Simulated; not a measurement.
# C3H10OSi: single points with varied inputs

How do the results and run time of C3H10OSi respond when the settings are drawn wide?

The runs use an electronic-structure code, Gaussian basis; the settings change from run to run.

**1. The relaxed structure**

The structure was relaxed beforehand with PBE0-D4 in a triple-zeta def2 set.

15 atoms, charge 0, spin multiplicity 1.

Atoms are counted from 1 here; the program's logs count them from 0.

Bond lengths: C1–C2 1.527 Å, C1–H6 1.094 Å, C1–H7 1.095 Å, C1–H8 1.093 Å, C2–C3 1.527 Å, C2–Si4 1.876 Å, C2–H9 1.100 Å, C3–H10 1.095 Å, C3–H11 1.094 Å, C3–H12 1.095 Å, Si4–O5 1.654 Å, Si4–H13 1.494 Å, Si4–H14 1.485 Å, O5–H15 0.957 Å. Angles: C2–C1–H6 111.0°, C2–C1–H7 111.0°, C2–C1–H8 111.9°, H6–C1–H7 107.4°, H6–C1–H8 107.5°, H7–C1–H8 107.7°, C1–C2–C3 111.4°, C1–C2–Si4 111.6°, C1–C2–H9 108.7°, C3–C2–Si4 111.2°, C3–C2–H9 108.4°, Si4–C2–H9 105.3°, C2–C3–H10 111.0°, C2–C3–H11 112.2°, C2–C3–H12 111.1°, H10–C3–H11 107.8°, H10–C3–H12 106.9°, H11–C3–H12 107.6° and more.

**2. RPBE/x2c-TZVPPall**

Options: charge -1, multiplicity 2, atoms shaken by 0.08 Å, density fitting with cc-pVTZ-jkfit.

Contents of in.yaml:

```yaml
crystal:
  periodic: [false, false, false]
  atoms:
    - {symbol: C, position_ang: [-0.976676, 0.069218, 1.498390]}
    - {symbol: C, position_ang: [0.335851, 0.349755, 0.577887]}
    - {symbol: C, position_ang: [1.183455, -0.879860, 0.186169]}
    - {symbol: Si, position_ang: [-0.253549, 0.962807, -1.139425]}
    - {symbol: O, position_ang: [-1.214532, -0.076451, -1.947473]}
    - {symbol: H, position_ang: [-1.572805, -0.864706, 1.064484]}
    - {symbol: H, position_ang: [-0.480542, -0.312643, 2.358574]}
    - {symbol: H, position_ang: [-1.306466, 0.794852, 1.562661]}
    - {symbol: H, position_ang: [0.842899, 1.153514, 0.954293]}
    - {symbol: H, position_ang: [0.629043, -1.704987, -0.135723]}
    - {symbol: H, position_ang: [2.058561, -0.651509, -0.264468]}
    - {symbol: H, position_ang: [1.652384, -1.251778, 1.223769]}
    - {symbol: H, position_ang: [1.092835, 1.135386, -1.942102]}
    - {symbol: H, position_ang: [-1.041518, 2.049770, -1.003868]}
    - {symbol: H, position_ang: [-0.708506, -0.873846, -2.461625]}
basis:
  gaussian: {orbitals: x2c-TZVPPall, fitting: {mean_field: cc-pVTZ-jkfit}}
total_charge: -1
magnetization: {spin_polarized: true, initial_magnetization: 1}
hamiltonian: {xc: {name: RPBE}}
output: {forces: true}
```

Command:

```
$ dft run in.yaml --threads 4 --pin off --events-out ev --progress --plain --max-ram 10444MiB
```

What it wrote, cut to the lines that bear on the results:

```text
Functional definition: RPBE
  name "RPBE"
  cite "Hammer, Hansen & Nørskov, Phys. Rev. B 59, 7413 (1999) doi:10.1103/PhysRevB.59.7413"
  cite "Perdew, Burke & Ernzerhof, Phys. Rev. Lett. 77, 3865 (1996) doi:10.1103/PhysRevLett.77.3865"
[...]
737 factors; integrals over basis functions are off by at most 9.9e-1 eV
[...]
mean field -13215.41983648 eV, -485.6577212574 hartree, gradient 1.7e-5 eV, S^2 0.751515; 1 other end points of the search recorded, 0 dependent functions left out
[...]
reference -13215.41988790 eV, -485.6577231471 hartree; 26, 25 occupied and 280, 281 virtual orbitals, 737 factors
Total energy: -13215.41988790 eV, -485.6577231471 hartree
Relativity: scalar
Atom 0 at    -0.976676     0.069218     1.498390 Å, force    11.689004   -23.397997    -4.477059 eV/Å
Atom 1 at     0.335851     0.349755     0.577887 Å, force    -3.184805    -2.482411    -2.667127 eV/Å
Atom 2 at     1.183455    -0.879860     0.186169 Å, force    -0.747700     0.429532     6.081536 eV/Å
Atom 3 at    -0.253549     0.962807    -1.139425 Å, force     3.108954    -2.002611    -0.285564 eV/Å
Atom 4 at    -1.214532    -0.076451    -1.947473 Å, force    -0.595445    -1.700926    -1.400473 eV/Å
Atom 5 at    -1.572805    -0.864706     1.064484 Å, force     0.700014     2.221259     0.584599 eV/Å
Atom 6 at    -0.480542    -0.312643     2.358574 Å, force     0.024145    -0.294590     1.740630 eV/Å
Atom 7 at    -1.306466     0.794852     1.562661 Å, force   -11.122782    21.575150     2.338108 eV/Å
Atom 8 at     0.842899     1.153514     0.954293 Å, force     1.913848     2.050494     1.541595 eV/Å
Atom 9 at     0.629043    -1.704987    -0.135723 Å, force    -0.863244    -1.269864    -1.205893 eV/Å
Atom 10 at     2.058561    -0.651509    -0.264468 Å, force     2.567948     0.705508    -2.519615 eV/Å
Atom 11 at     1.652384    -1.251778     1.223769 Å, force    -0.601681     0.043172    -0.876289 eV/Å
Atom 12 at     1.092835     1.135386    -1.942102 Å, force    -0.621750     0.186340     0.264380 eV/Å
Atom 13 at    -1.041518     2.049770    -1.003868 Å, force    -1.910659     3.130329     0.314695 eV/Å
Atom 14 at    -0.708506    -0.873846    -2.461625 Å, force    -0.355847     0.806615     0.566477 eV/Å
Dipole moment:     0.137017     0.302960     0.758397 e Å
```

Wall time 6 s (4 threads of Arm Neoverse V2, shared host); peak memory 0.75 GiB.

Largest force 26.536 eV/Å, ⟨S²⟩ 0.752.

**3. SPW92/aug-cc-pVDZ**

Options: multiplicity 3, high accuracy.

Contents of in.yaml:

```yaml
crystal:
  periodic: [false, false, false]
  atoms:
    - {symbol: C, position_ang: [-0.900149, -0.007868, 1.369521]}
    - {symbol: C, position_ang: [0.301742, 0.292668, 0.477513]}
    - {symbol: C, position_ang: [1.194181, -0.935300, 0.312237]}
    - {symbol: Si, position_ang: [-0.227945, 0.975097, -1.187513]}
    - {symbol: O, position_ang: [-1.134936, -0.108097, -2.046791]}
    - {symbol: H, position_ang: [-1.541975, -0.770210, 0.918448]}
    - {symbol: H, position_ang: [-0.579932, -0.384422, 2.346420]}
    - {symbol: H, position_ang: [-1.514344, 0.879841, 1.540176]}
    - {symbol: H, position_ang: [0.895093, 1.092376, 0.943984]}
    - {symbol: H, position_ang: [0.646165, -1.758390, -0.157869]}
    - {symbol: H, position_ang: [2.074500, -0.725688, -0.301703]}
    - {symbol: H, position_ang: [1.546369, -1.300421, 1.282199]}
    - {symbol: H, position_ang: [0.990440, 1.351539, -1.965321]}
    - {symbol: H, position_ang: [-1.099806, 2.163801, -1.007220]}
    - {symbol: H, position_ang: [-0.671203, -0.815527, -2.494879]}
basis:
  gaussian: {orbitals: aug-cc-pVDZ}
magnetization: {spin_polarized: true, initial_magnetization: 2}
hamiltonian: {xc: {name: SPW92}}
accuracy: high
output: {forces: true}
```

Launched as before.

What it wrote, cut to the lines that bear on the results:

```text
Functional definition: SPW92
  name "SPW92"
  cite "Dirac, Proc. Camb. Phil. Soc. 26, 376 (1930) doi:10.1017/S0305004100016108"
  cite "Slater, Phys. Rev. 81, 385 (1951) doi:10.1103/PhysRev.81.385"
  cite "Perdew & Wang, Phys. Rev. B 45, 13244 (1992) doi:10.1103/PhysRevB.45.13244"
[...]
4130 factors; integrals over basis functions are off by at most 3.5e-9 eV
[...]
mean field -13116.85877427 eV, -482.0356690284 hartree, gradient 5.5e-8 eV, S^2 2.001226; 6 other end points of the search recorded, 0 dependent functions left out
[...]
reference -13116.85877949 eV, -482.0356692200 hartree; 26, 24 occupied and 183, 185 virtual orbitals, 4130 factors
Total energy: -13116.85877949 eV, -482.0356692200 hartree
Atom 0 at    -0.900149    -0.007868     1.369521 Å, force     0.107139     0.627510    -1.477493 eV/Å
[...]
Atom 5 at    -1.541975    -0.770210     0.918448 Å, force    -0.292267    -0.462729    -0.194897 eV/Å
Atom 6 at    -0.579932    -0.384422     2.346420 Å, force     0.542706    -0.195636     0.579575 eV/Å
Atom 7 at    -1.514344     0.879841     1.540176 Å, force    -0.283924     0.428905     0.130288 eV/Å
Atom 8 at     0.895093     1.092376     0.943984 Å, force     0.257682     0.779821    -0.190684 eV/Å
Atom 9 at     0.646165    -1.758390    -0.157869 Å, force    -0.289898    -0.450399    -0.253598 eV/Å
Atom 10 at     2.074500    -0.725688    -0.301703 Å, force     0.401492     0.067959    -0.263291 eV/Å
Atom 11 at     1.546369    -1.300421     1.282199 Å, force     0.148624     0.007004     0.917000 eV/Å
Atom 12 at     0.990440     1.351539    -1.965321 Å, force     0.587081    -0.225945     0.015991 eV/Å
Atom 13 at    -1.099806     2.163801    -1.007220 Å, force    -0.376774     0.094186     0.358898 eV/Å
Atom 14 at    -0.671203    -0.815527    -2.494879 Å, force     1.401060    -1.956256    -1.267392 eV/Å
Dipole moment:     0.266210     0.306143     0.803183 e Å
```

It took 18 s on 4 threads of Arm Neoverse V2, shared host; peak memory 1.6 GiB.

Largest force 3.976 eV/Å, dipole 4.32 D, ⟨S²⟩ 2.001.

**4. BCCD(T)/6-31G**

This run has multiplicity 3, correlated electrons set to outside_noble_gas.

Changes to in.yaml since step 3:

```diff
@@ -19,6 +19,5 @@
 basis:
-  gaussian: {orbitals: aug-cc-pVDZ}
+  gaussian: {orbitals: 6-31G}
 magnetization: {spin_polarized: true, initial_magnetization: 2}
-hamiltonian: {xc: {name: SPW92}}
-accuracy: high
-output: {forces: true}
+hamiltonian: {xc: {name: HF}}
+correlation: {method: bccd_t, electrons: outside_noble_gas}
```

Same command.

What it wrote, cut to the lines that bear on the results:

```text
Functional definition: HF
  name "HF"
  cite "Fock, Z. Phys. 61, 126 (1930) doi:10.1007/BF01340294"
  parent pbe
[...]
916 factors; integrals over basis functions are off by at most 2.4e-4 eV
[...]
mean field -13139.01177030 eV, -482.8497766166 hartree, gradient 4.5e-6 eV, S^2 2.007030; 8 other end points of the search recorded, 0 dependent functions left out
determinant -13139.01177030 eV, -482.8497766166 hartree, with singles and doubles -13152.51025654 eV, -483.3458368361 hartree
determinant -13136.66557200 eV, -482.7635554193 hartree, with singles and doubles -13150.69861610 eV, -483.2792602781 hartree
determinant -13135.78440874 eV, -482.7311732666 hartree, with singles and doubles -13149.45130910 eV, -483.2334225910 hartree
9 core orbitals not correlated: weight in the atoms' cores, before any rotation towards them, 1.000 or more for the frozen orbitals, at most 0.000 for the correlated occupied ones
reference -13139.01177030 eV, -482.8497766166 hartree; 17, 15 occupied and 43, 45 virtual orbitals, 916 factors
second order -11.61600629 eV of doubles, -0.00000000 eV of singles
cycle   1  -13.49436930 eV  change    4.1e-3 eV  update   4.8e-2
[...]
cycle  17  -13.53733355 eV  change   -2.3e-6 eV  update   2.2e-5
perturbative correction -0.41332933 eV, -0.0151895726 hartree
Total energy: -13152.96243318 eV, -483.3624540213 hartree
```

Wall time 18 s (4 threads of Arm Neoverse V2, shared host); peak memory 0.52 GiB.

⟨S²⟩ 2.007.

**5. HSE06/def2-mTZVPP**

This run has atoms shaken by 0.15 Å, D4 dispersion.

Contents of in.yaml:

```yaml
crystal:
  periodic: [false, false, false]
  atoms:
    - {symbol: C, position_ang: [-1.120128, -0.069292, 1.627818]}
    - {symbol: C, position_ang: [0.308803, 0.488429, 0.222785]}
    - {symbol: C, position_ang: [1.314574, -0.909923, 0.326290]}
    - {symbol: Si, position_ang: [-0.338773, 0.676142, -1.096070]}
    - {symbol: O, position_ang: [-1.395510, -0.040523, -2.049262]}
    - {symbol: H, position_ang: [-1.471035, -0.603433, 1.112623]}
    - {symbol: H, position_ang: [-0.727755, -0.543584, 2.419811]}
    - {symbol: H, position_ang: [-1.700675, 0.885322, 1.726617]}
    - {symbol: H, position_ang: [0.932466, 0.913466, 1.105979]}
    - {symbol: H, position_ang: [0.536101, -1.763411, -0.315994]}
    - {symbol: H, position_ang: [2.432535, -0.532050, -0.245884]}
    - {symbol: H, position_ang: [1.416765, -1.256349, 1.205652]}
    - {symbol: H, position_ang: [0.760794, 1.480316, -1.873705]}
    - {symbol: H, position_ang: [-1.122435, 2.165404, -0.973425]}
    - {symbol: H, position_ang: [-0.431174, -0.632122, -2.721981]}
basis:
  gaussian: {orbitals: def2-mTZVPP}
hamiltonian: {xc: {name: HSE06}, dispersion: d4}
```

Same command.

What it wrote, cut to the lines that bear on the results:

```text
Functional definition: HSE06
  name "HSE06"
  cite "Heyd, Scuseria & Ernzerhof, J. Chem. Phys. 118, 8207 (2003) doi:10.1063/1.1564060"
  cite "Krukau, Vydrov, Izmaylov & Scuseria, J. Chem. Phys. 125, 224106 (2006) doi:10.1063/1.2404663"
  cite "Heyd & Scuseria, J. Chem. Phys. 120, 7274 (2004) doi:10.1063/1.1668634"
  cite "Ernzerhof & Perdew, J. Chem. Phys. 109, 3313 (1998) doi:10.1063/1.476928"
  cite "Perdew, Burke & Ernzerhof, Phys. Rev. Lett. 77, 3865 (1996) doi:10.1103/PhysRevLett.77.3865"
  parent pbe
[...]
  # The whole range is PBE's own exchange, as in plane waves. The composition of these papers is wPBEh.
[...]
1541 factors; their error is unknown
128 factors; integrals over basis functions are off by at most 3.5e-7 eV
[...]
mean field -13179.56238250 eV, -484.3399841288 hartree, gradient 3.0e-5 eV, S^2 0.000000; 0 other end points of the search recorded, 0 dependent functions left out
reference -13179.56242484 eV, -484.3399856845 hartree; 25, 25 occupied and 133, 133 virtual orbitals, 1541 factors
Total energy: -13179.82965951 eV, -484.3498063775 hartree
```

Wall time 1.6 s (4 threads of Arm Neoverse V2, shared host); peak memory 0.31 GiB.

**6. RPA/def2-SVPD**

Options: multiplicity 3, restricted open-shell orbitals, relativity set to scalar.

Contents of in.yaml:

```yaml
crystal:
  periodic: [false, false, false]
  atoms:
    - {symbol: C, position_ang: [-0.900149, -0.007868, 1.369521]}
    - {symbol: C, position_ang: [0.301742, 0.292668, 0.477513]}
    - {symbol: C, position_ang: [1.194181, -0.935300, 0.312237]}
    - {symbol: Si, position_ang: [-0.227945, 0.975097, -1.187513]}
    - {symbol: O, position_ang: [-1.134936, -0.108097, -2.046791]}
    - {symbol: H, position_ang: [-1.541975, -0.770210, 0.918448]}
    - {symbol: H, position_ang: [-0.579932, -0.384422, 2.346420]}
    - {symbol: H, position_ang: [-1.514344, 0.879841, 1.540176]}
    - {symbol: H, position_ang: [0.895093, 1.092376, 0.943984]}
    - {symbol: H, position_ang: [0.646165, -1.758390, -0.157869]}
    - {symbol: H, position_ang: [2.074500, -0.725688, -0.301703]}
    - {symbol: H, position_ang: [1.546369, -1.300421, 1.282199]}
    - {symbol: H, position_ang: [0.990440, 1.351539, -1.965321]}
    - {symbol: H, position_ang: [-1.099806, 2.163801, -1.007220]}
    - {symbol: H, position_ang: [-0.671203, -0.815527, -2.494879]}
basis:
  gaussian: {orbitals: def2-SVPD}
magnetization: {spin_polarized: false, initial_magnetization: 2}
hamiltonian: {xc: {name: HF}, pseudopotentials: {relativity: scalar}}
correlation: {method: rpa}
```

Launched as before.

What it wrote, cut to the lines that bear on the results:

```text
Functional definition: HF
  name "HF"
  cite "Fock, Z. Phys. 61, 126 (1930) doi:10.1007/BF01340294"
  parent pbe
[...]
1847 factors; integrals over basis functions are off by at most 9.6e-4 eV
[...]
mean field -13154.66155258 eV, -483.4248955076 hartree, gradient 1.4e-6 eV, S^2 2.000000; 18 other end points of the search recorded, 0 dependent functions left out
[...]
9 core orbitals not correlated: weight in the atoms' cores, before any rotation towards them, 1.000 or more for the frozen orbitals, at most 0.000 for the correlated occupied ones
reference -13154.66155258 eV, -483.4248955076 hartree; 17, 15 occupied and 161, 163 virtual orbitals, 1847 factors
Total energy: -13178.82131138 eV, -484.3127502674 hartree
Relativity: scalar
```

Wall time 39 s (4 threads of Arm Neoverse V2, shared host); peak memory 0.64 GiB.

(Continued in part 2 of 2.)
